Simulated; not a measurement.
**HCl: energies, forces and stress near the listed structure**

How do energy, forces, pressure and gap of HCl change under swapped elements, distortions that keep the symmetry, other functionals? Each case is one self-consistent run.

Program: an electronic-structure code. Level of theory: DFT PBEsol, scalar-relativistic, plane waves, PAW. These are calculated values, not measurements.

1 further run of the same task is left out (it didn't finish).

### Step 1. Starting point

It takes space group Imm2 (No. 44, orthorhombic). The conventional cell has a = 4.251 Å, b = 5.748 Å, c = 4.344 Å, α = 90.00°, β = 90.00°, γ = 90.00°. Around H (site symmetry mm2) lie 1 Cl at 1.28 Å. Cl (site symmetry mm2) has 1 H at 1.28 Å as nearest neighbours.

Structure file:

```cif
data_structure
_symmetry_space_group_name_H-M 'P 1'
_symmetry_Int_Tables_number 1
_cell_length_a 4.1827
_cell_length_b 4.1827
_cell_length_c 4.1827
_cell_angle_alpha 118.921
_cell_angle_beta 93.190
_cell_angle_gamma 117.435
_cell_volume 53.07
loop_
_atom_site_label
_atom_site_type_symbol
_atom_site_fract_x
_atom_site_fract_y
_atom_site_fract_z
_atom_site_occupancy
H1 H 0.68652 0.68652 0.00000 1
Cl1 Cl 0.98148 0.98148 0.00000 1
```

The structure comes from the Materials Project (structure only).

### Step 2. A change within the space group

Against the listed cell: strain xx, yy, zz, yz, xz, xy = +8.2, +5.9, -1.9, +0.0, +0.0, +0.0 %; atoms moved by 0.03 Å root mean square, at most 0.03 Å.

Contents of input.yaml:

```yaml
crystal:
  lattice:
    - [-2.2998830486, 3.0437864208, 2.1296821862]
    - [2.2998830486, -3.0437864208, 2.1296821862]
    - [2.2998830486, 3.0437864208, -2.1296821862]
  atoms:
    - { symbol: H, position: [0.6934303826, 0.6934303826, 0.0] }
    - { symbol: Cl, position: [0.9745696174, 0.9745696174, 0.0] }
basis:
  ecutwfc: 420
kpoints:
  mp_grid: { grid: [8, 8, 8] }
hamiltonian:
  xc: pbesol
scf:
  occupations: { method: gaussian, width: 0.02 }
output:
  forces: true
  stress: true
  eigenvalues: true
```

Command:

```sh
> dft run input.yaml --threads 1 --pin off --max-ram 1331MiB --backend cpu --events-out ev --progress --plain --runs-dir out
```

Output, shortened:

```text
Warning: RAYON_NUM_THREADS=1 ignored (pool sized by the plan → 1); use --threads N
[...]
Pseudopotentials: kind: paw
Pseudopotential: H, paw, valence charge 1, recommended cutoff 420 eV (normal), H.paw
Pseudopotential: Cl, paw, valence charge 7, recommended cutoff 420 eV (normal), Cl.paw
Functional definition: PBEsol
[...]
Crystal: 2 atoms, lattice volume = 59.634 Å³
Basis set: ecut = 420 eV, 1163 PW (Γ), exchange–correlation on 60×60×60 points (8 copies of the dense FFT grid, shifted against one another)
Bands: 8, of which v1, the nominal top of the filled ones, is band 4 counted from 1 (3 counted from 0)
Symmetry: 4 space group operations
Space group: Imm2 (ITA 44), of the structure as read, at distance tolerance 3.9e-5 Å
k-points: 95 of 512 (time reversal used)
[...]
SCF iter   1: F=—  HF=-1077.134102 eV  |F-HF|=—  |Δ(HF+E_count)|=         —  Δρ=2.11e-3  dr2=1.52e-3  ethr=1.77e-3  ⟨swp⟩=7.0  Hψ=6968  notcnv=0
[...]
SCF iter   6: F=-1077.135570 eV  HF=-1077.135570 eV  |F-HF|=1.16e-8  |Δ(HF+E_count)|=   3.14e-8  Δρ=5.14e-6  dr2=2.01e-8  ethr=1.25e-9  ⟨swp⟩=5.7  Hψ=3957  notcnv=0
[...]
SCF converged after 6 iterations
Free energy (F): -1077.135570 eV
[...]
E sigma→0 (E₀):  -1077.135570 eV
Fermi energy:    -1.106525 eV
[...]
--- Forces (eV/Å), atoms counted from 1 ---
  atom   1  H      0.00000000    -0.00000000    -3.67514696
  atom   2  Cl     0.00000000     0.00000000     3.67506840
[...]
--- Stress (GPa, compression-positive) ---
       -0.114878       0.000000      -0.000000
        0.000000      -0.242997       0.000000
       -0.000000       0.000000      11.980127
  P = ⅓ Tr σ = 3.8741 GPa (38.741 kbar)
--- Band table (eV; the first three rows and the last of 95) ---
  k-point 0: bands = ["-17.8048", "-7.8438", "-3.9806", "-3.9442", "1.7311", "4.7623", "8.2218", "8.2770"]
[...]
```

It took 8.2 s on 1 thread of an x86-64 CPU, shared host; peak memory 0.38 GiB.

### Step 3. Changing settings: ecutrho_ratio 8, chi_scale 0.1

input.yaml: that of step 2 with these lines changed.

```diff
@@ -10,2 +10,3 @@
   ecutwfc: 420
+  ecutrho_ratio: 8
 kpoints:
@@ -16,5 +17,6 @@
   occupations: { method: gaussian, width: 0.02 }
+  initial_density: { chi_scale: 0.1 }
 output:
   forces: true
+  eigenvalues: true
   stress: true
-  eigenvalues: true
```

Command:

```sh
> dft run input.yaml --threads 1 --pin off --max-ram 1331MiB --backend cpu --events-out ev --progress --plain --runs-dir out
```

Output, shortened:

```text
Warning: RAYON_NUM_THREADS=1 ignored (pool sized by the plan → 1); use --threads N
[...]
[... 4 set-up lines as earlier in the session ...]
[...]
Crystal: 2 atoms, lattice volume = 59.634 Å³
Basis set: ecut = 420 eV, 1163 PW (Γ), exchange–correlation on 90×90×90 points (8 copies of the dense FFT grid, shifted against one another)
Bands: 8, of which v1, the nominal top of the filled ones, is band 4 counted from 1 (3 counted from 0)
[... 2 set-up lines as earlier in the session ...]
k-points: 95 of 512 (time reversal used)
[...]
SCF iter   1: F=—  HF=-1077.369838 eV  |F-HF|=—  |Δ(HF+E_count)|=         —  Δρ=4.08e-2  dr2=7.81e-1  ethr=3.10e-3  ⟨swp⟩=6.9  Hψ=7013  notcnv=0
[...]
SCF iter   6: F=-1077.135569 eV  HF=-1077.135569 eV  |F-HF|=2.51e-8  |Δ(HF+E_count)|=   7.84e-8  Δρ=9.06e-6  dr2=4.72e-8  ethr=1.25e-9  ⟨swp⟩=7.0  Hψ=4543  notcnv=0
[...]
SCF converged after 6 iterations
Free energy (F): -1077.135569 eV
[...]
E sigma→0 (E₀):  -1077.135569 eV
Fermi energy:    -1.106397 eV
[...]
--- Forces (eV/Å), atoms counted from 1 ---
  atom   1  H      0.00000000    -0.00000000    -3.67524419
  atom   2  Cl     0.00000000     0.00000000     3.67519646
[...]
--- Stress (GPa, compression-positive) ---
       -0.114902       0.000000      -0.000000
        0.000000      -0.243018       0.000000
       -0.000000       0.000000      11.980698
  P = ⅓ Tr σ = 3.8743 GPa (38.743 kbar)
--- Band table (eV; the first three rows and the last of 95) ---
  k-point 0: bands = ["-17.8046", "-7.8435", "-3.9804", "-3.9440", "1.7312", "4.7624", "8.2219", "8.2771"]
[...]
```

Wall time 9.4 s (1 thread of an x86-64 CPU, shared host); peak memory 0.42 GiB.

```csv
run,ending,energy change,pressure (GPa),gap (eV),force (eV/Å),cycles,time
step 2,converged,0,3.9,5.68,3.68,6,8.2 s
variant,converged,0.0 meV/atom,3.9,5.68,3.68,6,9.4 s
```

Changing the numerical grids and start leaves the energy as it was (0.0 meV/atom).

### Step 4. A change within the space group

The change: strain xx, yy, zz, yz, xz, xy = +1.3, +2.9, +2.6, +0.0, +0.0, +0.0 %; atoms moved by 0.15 Å root mean square, at most 0.15 Å.

Contents of input.yaml:

```yaml
crystal:
  lattice:
    - [-2.1524249474, 2.9580783434, 2.2289599181]
    - [2.1524249474, -2.9580783434, 2.2289599181]
    - [2.1524249474, 2.9580783434, -2.2289599181]
  atoms:
    - { symbol: H, position: [0.651992087, 0.651992087, 0.0] }
    - { symbol: Cl, position: [1.016007913, 1.016007913, 0.0] }
basis:
  ecutwfc: 420
kpoints:
  mp_grid: { grid: [8, 8, 8] }
hamiltonian:
  xc: pbesol
scf:
  occupations: { method: gaussian, width: 0.02 }
output:
  forces: true
  stress: true
  eigenvalues: true
```

Command:

```sh
> dft run input.yaml --threads 1 --pin off --max-ram 1331MiB --backend cpu --events-out ev --progress --plain --runs-dir out
```

Output, shortened:

```text
Warning: RAYON_NUM_THREADS=1 ignored (pool sized by the plan → 1); use --threads N
[...]
[... 4 set-up lines as earlier in the session ...]
[...]
Crystal: 2 atoms, lattice volume = 56.768 Å³
Basis set: ecut = 420 eV, 1113 PW (Γ), exchange–correlation on 60×60×60 points (8 copies of the dense FFT grid, shifted against one another)
Bands: 8, of which v1, the nominal top of the filled ones, is band 4 counted from 1 (3 counted from 0)
[... 1 set-up line as earlier in the session ...]
Space group: Imm2 (ITA 44), of the structure as read, at distance tolerance 3.8e-5 Å
k-points: 95 of 512 (time reversal used)
[...]
SCF iter   1: F=—  HF=-1076.387849 eV  |F-HF|=—  |Δ(HF+E_count)|=         —  Δρ=3.77e-3  dr2=7.34e-3  ethr=1.77e-3  ⟨swp⟩=7.0  Hψ=6566  notcnv=0
[...]
SCF iter   6: F=-1076.387324 eV  HF=-1076.387324 eV  |F-HF|=5.27e-9  |Δ(HF+E_count)|=   5.00e-7  Δρ=1.89e-6  dr2=1.35e-9  ethr=1.25e-9  ⟨swp⟩=5.8  Hψ=4003  notcnv=0
[...]
SCF converged after 6 iterations
Free energy (F): -1076.387324 eV
[...]
E sigma→0 (E₀):  -1076.387324 eV
Fermi energy:    -1.911083 eV
[...]
--- Forces (eV/Å), atoms counted from 1 ---
  atom   1  H      0.00000000     0.00000000     4.10746792
  atom   2  Cl     0.00000000     0.00000000    -4.10746046
[...]
--- Stress (GPa, compression-positive) ---
       -0.192639       0.000000       0.000000
        0.000000      -0.584834       0.000000
        0.000000       0.000000     -19.210818
  P = ⅓ Tr σ = -6.6628 GPa (-66.628 kbar)
--- Band table (eV; the first three rows and the last of 95) ---
  k-point 0: bands = ["-16.3638", "-6.0681", "-3.3892", "-3.3652", "-0.4570", "4.7005", "8.1511", "9.0662"]
[...]
```

Run time: 7 s. Hardware: 1 thread of an x86-64 CPU, shared host; peak memory 0.37 GiB.

### Step 5. One element swapped, cell strained: Cl → F, first probe

What differs from the listed cell: F takes all sites of Cl, and lengths are scaled by 0.797 as a first guess of the size; strain xx, yy, zz, yz, xz, xy = -5.7, -3.5, -1.8, +0.0, +0.0, +0.0 %; atoms moved by 0.06 Å root mean square, at most 0.06 Å.

Contents of input.yaml:

```yaml
crystal:
  lattice:
    - [-1.5979773795, 2.210640659, 1.6992967098]
    - [1.5979773795, -2.210640659, 1.6992967098]
    - [1.5979773795, 2.210640659, -1.6992967098]
  atoms:
    - { symbol: H, position: [0.6727112348, 0.6727112348, 0.0] }
    - { symbol: F, position: [0.9952887652, 0.9952887652, 0.0] }
basis:
  ecutwfc: 420
kpoints:
  mp_grid: { grid: [8, 8, 8] }
hamiltonian:
  xc: pbesol
scf:
  occupations: { method: gaussian, width: 0.1 }
output:
  forces: true
  stress: true
  eigenvalues: true
```

Command:

```sh
> dft run input.yaml --threads 1 --pin off --max-ram 1331MiB --backend cpu --events-out ev --progress --plain --runs-dir out
```

Output, shortened:

```text
Warning: RAYON_NUM_THREADS=1 ignored (pool sized by the plan → 1); use --threads N
[...]
[... 2 set-up lines as earlier in the session ...]
Pseudopotential: F, paw, valence charge 7, recommended cutoff 420 eV (normal), F.paw
[... 1 set-up line as earlier in the session ...]
[...]
Crystal: 2 atoms, lattice volume = 24.011 Å³
Basis set: ecut = 420 eV, 479 PW (Γ), exchange–correlation on 48×48×48 points (8 copies of the dense FFT grid, shifted against one another)
Bands: 8, of which v1, the nominal top of the filled ones, is band 4 counted from 1 (3 counted from 0)
[... 1 set-up line as earlier in the session ...]
Space group: Imm2 (ITA 44), of the structure as read, at distance tolerance 2.9e-5 Å
k-points: 95 of 512 (time reversal used)
[...]
SCF iter   1: F=—  HF=-815.822560 eV  |F-HF|=—  |Δ(HF+E_count)|=         —  Δρ=8.58e-3  dr2=6.68e-3  ethr=1.77e-3  ⟨swp⟩=4.0  Hψ=4883  notcnv=0
[...]
SCF iter   6: F=-815.821362 eV  HF=-815.821362 eV  |F-HF|=5.46e-10  |Δ(HF+E_count)|=   3.57e-7  Δρ=2.06e-6  dr2=4.96e-10  ethr=1.19e-9  ⟨swp⟩=2.0  Hψ=2690  notcnv=0
[...]
SCF converged after 6 iterations
Free energy (F): -815.821362 eV
[...]
E sigma→0 (E₀):  -815.821362 eV
Fermi energy:    -1.947426 eV
[...]
--- Forces (eV/Å), atoms counted from 1 ---
  atom   1  H      0.00000000     0.00000000     4.61937990
  atom   2  F     -0.00000000     0.00000000    -4.61939757
[...]
--- Stress (GPa, compression-positive) ---
       -0.055661       0.000000       0.000000
        0.000000      -2.062215       0.000000
        0.000000       0.000000     -37.312292
  P = ⅓ Tr σ = -13.1434 GPa (-131.434 kbar)
--- Band table (eV; the first three rows and the last of 95) ---
  k-point 0: bands = ["-24.7700", "-7.6336", "-4.5607", "-4.5034", "0.6085", "11.6342", "17.1689", "19.6717"]
[...]
```

It took 3.6 s on 1 thread of an x86-64 CPU, shared host; peak memory 0.3 GiB.

### Step 6. One element swapped, cell strained: Cl → F

input.yaml: that of step 5 with these lines changed.

```diff
@@ -11,3 +11,3 @@
 kpoints:
-  mp_grid: { grid: [8, 8, 8] }
+  mp_grid: { grid: [10, 10, 10] }
 hamiltonian:
@@ -15,3 +15,3 @@
 scf:
-  occupations: { method: gaussian, width: 0.1 }
+  occupations: { method: gaussian, width: 0.02 }
 output:
```

Command:

```sh
> dft run input.yaml --threads 1 --pin off --max-ram 1331MiB --backend cpu --events-out ev --progress --plain --runs-dir out
```

Output, shortened:

```text
Warning: RAYON_NUM_THREADS=1 ignored (pool sized by the plan → 1); use --threads N
[...]
[... 4 set-up lines as earlier in the session ...]
[...]
Crystal: 2 atoms, lattice volume = 24.011 Å³
Basis set: ecut = 420 eV, 479 PW (Γ), exchange–correlation on 48×48×48 points (8 copies of the dense FFT grid, shifted against one another)
Bands: 8, of which v1, the nominal top of the filled ones, is band 4 counted from 1 (3 counted from 0)
[... 2 set-up lines as earlier in the session ...]
k-points: 171 of 1000 (time reversal used)
[...]
SCF iter   1: F=—  HF=-815.822644 eV  |F-HF|=—  |Δ(HF+E_count)|=         —  Δρ=8.57e-3  dr2=6.67e-3  ethr=1.77e-3  ⟨swp⟩=4.8  Hψ=9316  notcnv=0
[...]
SCF iter   6: F=-815.821448 eV  HF=-815.821448 eV  |F-HF|=5.57e-10  |Δ(HF+E_count)|=   3.56e-7  Δρ=2.06e-6  dr2=4.91e-10  ethr=1.19e-9  ⟨swp⟩=2.0  Hψ=4751  notcnv=0
[...]
SCF converged after 6 iterations
Free energy (F): -815.821448 eV
[...]
E sigma→0 (E₀):  -815.821448 eV
Fermi energy:    -1.947387 eV
[...]
--- Forces (eV/Å), atoms counted from 1 ---
  atom   1  H      0.00000000     0.00000000     4.61929349
  atom   2  F     -0.00000000     0.00000000    -4.61931076
[...]
--- Stress (GPa, compression-positive) ---
       -0.053626       0.000000       0.000000
        0.000000      -2.063100       0.000000
        0.000000       0.000000     -37.306210
  P = ⅓ Tr σ = -13.1410 GPa (-131.410 kbar)
--- Band table (eV; the first three rows and the last of 171) ---
  k-point 0: bands = ["-24.7700", "-7.6335", "-4.5607", "-4.5034", "0.6086", "11.6343", "17.1689", "19.6717"]
[...]
```

Wall time 6.2 s (1 thread of an x86-64 CPU, shared host); peak memory 0.33 GiB.

### Step 7. A run with other settings

input.yaml: that of step 6 with these lines changed.

```diff
@@ -16,5 +16,7 @@
   occupations: { method: gaussian, width: 0.02 }
+  max_iter: 60
 output:
   forces: true
+  eigenvalues: true
   stress: true
-  eigenvalues: true
+total_charge: -6
```

Command:

```sh
> dft run input.yaml --threads 1 --pin off --max-ram 1331MiB --backend cpu --events-out ev --progress --plain --runs-dir out
```

Output, shortened:

```text
Warning: RAYON_NUM_THREADS=1 ignored (pool sized by the plan → 1); use --threads N
[...]
[... 4 set-up lines as earlier in the session ...]
[...]
Crystal: 2 atoms, lattice volume = 24.011 Å³
Basis set: ecut = 420 eV, 479 PW (Γ), exchange–correlation on 48×48×48 points (8 copies of the dense FFT grid, shifted against one another)
Bands: 11, of which v1, the nominal top of the filled ones, is band 7 counted from 1 (6 counted from 0)
[... 2 set-up lines as earlier in the session ...]
k-points: 171 of 1000 (time reversal used)
[...]
SCF iter   1: F=—  HF=-1156.293106 eV  |F-HF|=—  |Δ(HF+E_count)|=         —  Δρ=2.03e0  dr2=9.59e2  ethr=1.77e-3  ⟨swp⟩=5.3  Hψ=10752  notcnv=0
[...]
SCF iter  11: F=-779.110021 eV  HF=-779.110021 eV  |F-HF|=2.61e-10  |Δ(HF+E_count)|=   7.42e-8  Δρ=1.74e-6  dr2=5.56e-10  ethr=7.14e-10  ⟨swp⟩=4.8  Hψ=8154  notcnv=0
[...]
SCF converged after 11 iterations
Free energy (F): -779.110021 eV
[...]
E sigma→0 (E₀):  -779.109942 eV
Entropy (-TS):   -0.000160 eV (-0.080 meV/atom)
Fermi energy:    9.933341 eV
[...]
--- Forces (eV/Å), atoms counted from 1 ---
  atom   1  H      0.00000000    -0.00000000   -10.57155665
  atom   2  F      0.00000000    -0.00000000    10.57157874
[...]
--- Stress (GPa, compression-positive) ---
      176.639392      -0.000000       0.000000
       -0.000000     165.818868      -0.000000
        0.000000      -0.000000     218.828968
  P = ⅓ Tr σ = 187.0957 GPa (1870.957 kbar)
--- Band table (eV; the first three rows and the last of 171) ---
  k-point 0: bands = ["-25.4005", "-7.8174", "-5.4575", "-5.3864", "-3.2259", "9.1101", "12.3017", "14.2900", "14.3395", "16.8603", "17.0518"]
[...]
```

Run time: 17 s. Hardware: 1 thread of an x86-64 CPU, shared host; peak memory 0.33 GiB.

### Step 8. Can this result be trusted?

The program finished normally. It gives a pressure of 187 GPa and a largest force of 10.6 eV/Å, far from the sound run.

In the input, total_charge is -6. The typed charge changes the electron count, so this is no longer the system that was meant.

To undo it: delete total_charge (the default then holds).

```csv
run,ending,energy change,pressure (GPa),gap (eV),force (eV/Å),cycles,time
step 6,converged,-,-13.1,5.11,4.62,6,6.2 s
altered,converged,not comparable,187.1,0.00,10.57,11,17 s
```

Total energies don't compare across a change of charge; the pressure goes from -13.1 to 187.1 GPa, the Fermi level moves into a band, so no gap parts filled from empty levels (it was 5.11 eV) and the largest force goes from 4.62 to 10.57 eV/Å. A charged periodic cell is neutralised by a uniform background, so its energy and pressure also depend on the cell's size. Cost: 11 SCF cycles against 6, 17 s against 6.2 s.

### Step 9. Functional and cell changed: LDA

The change: strain xx, yy, zz, yz, xz, xy = -2.1, -2.1, -2.1, +0.0, +0.0, +0.0 %.

Contents of input.yaml:

```yaml
crystal:
  lattice:
    - [-2.0800986403, 2.8129609447, 2.1256424448]
    - [2.0800986403, -2.8129609447, 2.1256424448]
    - [2.0800986403, 2.8129609447, -2.1256424448]
  atoms:
    - { symbol: H, position: [0.686524, 0.686524, 0.0] }
    - { symbol: Cl, position: [0.981476, 0.981476, 0.0] }
basis:
  ecutwfc: 420
kpoints:
  mp_grid: { grid: [8, 8, 8] }
hamiltonian:
  xc: lda
scf:
  occupations: { method: gaussian, width: 0.02 }
output:
  forces: true
  stress: true
  eigenvalues: true
```

Command:

```sh
> dft run input.yaml --threads 1 --pin off --max-ram 1331MiB --backend cpu --events-out ev --progress --plain --runs-dir out
```

Output, shortened:

```text
Warning: RAYON_NUM_THREADS=1 ignored (pool sized by the plan → 1); use --threads N
[...]
[... 3 set-up lines as earlier in the session ...]
Functional definition: SPW92
[...]
Crystal: 2 atoms, lattice volume = 49.751 Å³
Basis set: ecut = 420 eV, 941 PW (Γ)
Bands: 8, of which v1, the nominal top of the filled ones, is band 4 counted from 1 (3 counted from 0)
[... 1 set-up line as earlier in the session ...]
Space group: Imm2 (ITA 44), of the structure as read, at distance tolerance 3.7e-5 Å
k-points: 95 of 512 (time reversal used)
[...]
SCF iter   1: F=—  HF=-1060.337179 eV  |F-HF|=—  |Δ(HF+E_count)|=         —  Δρ=5.75e-3  dr2=1.00e-2  ethr=1.77e-3  ⟨swp⟩=6.9  Hψ=6837  notcnv=0
[...]
SCF iter   6: F=-1060.334295 eV  HF=-1060.334295 eV  |F-HF|=1.49e-9  |Δ(HF+E_count)|=   3.67e-9  Δρ=3.58e-6  dr2=4.75e-9  ethr=9.65e-10  ⟨swp⟩=2.5  Hψ=2731  notcnv=0
[...]
SCF converged after 6 iterations
Free energy (F): -1060.334295 eV
[...]
E sigma→0 (E₀):  -1060.334295 eV
Fermi energy:    -0.651157 eV
[...]
--- Forces (eV/Å), atoms counted from 1 ---
  atom   1  H      0.00000000     0.00000000    -1.40628797
  atom   2  Cl     0.00000000     0.00000000     1.40626995
[...]
--- Stress (GPa, compression-positive) ---
       -0.808640       0.000000       0.000000
        0.000000      -1.146466       0.000000
        0.000000       0.000000       5.071394
  P = ⅓ Tr σ = 1.0388 GPa (10.388 kbar)
--- Band table (eV; the first three rows and the last of 95) ---
  k-point 0: bands = ["-16.9586", "-6.8921", "-3.1063", "-3.0969", "1.7946", "5.5798", "8.4530", "9.3636"]
[...]
```

Wall time 6.8 s (1 thread of an x86-64 CPU, shared host); peak memory 0.35 GiB.

### Step 10. Results

| step | case | energy (meV/atom) | pressure (GPa) | largest force (eV/Å) | gap on the mesh (eV) |
| --- | --- | --- | --- | --- | --- |
| 2 | a change within the space group | +0.0 | 3.9 | 3.68 | 5.68 |
| 4 | a change within the space group | +374.1 | -6.7 | 4.11 | 2.91 |
| 6 | one element swapped, cell strained: Cl → F | n/a | -13.1 | 4.62 | 5.11 |
| 9 | functional and cell changed: LDA | n/a | 1.0 | 1.41 | 4.89 |

Energies are counted from step 2, with the smearing taken to zero. Other atoms or functionals have another zero of energy (n/a). 

Among the distorted cells of the listed formula and level the largest force, 4.11 eV/Å, comes in step 4, shared by 2 atoms. Among the distorted cells of the listed formula and level the gap runs from 2.91 eV to 5.68 eV.

The gaps are Kohn-Sham values of a semilocal functional, not quasiparticle or optical gaps. Such gaps usually fall short of the measured ones.
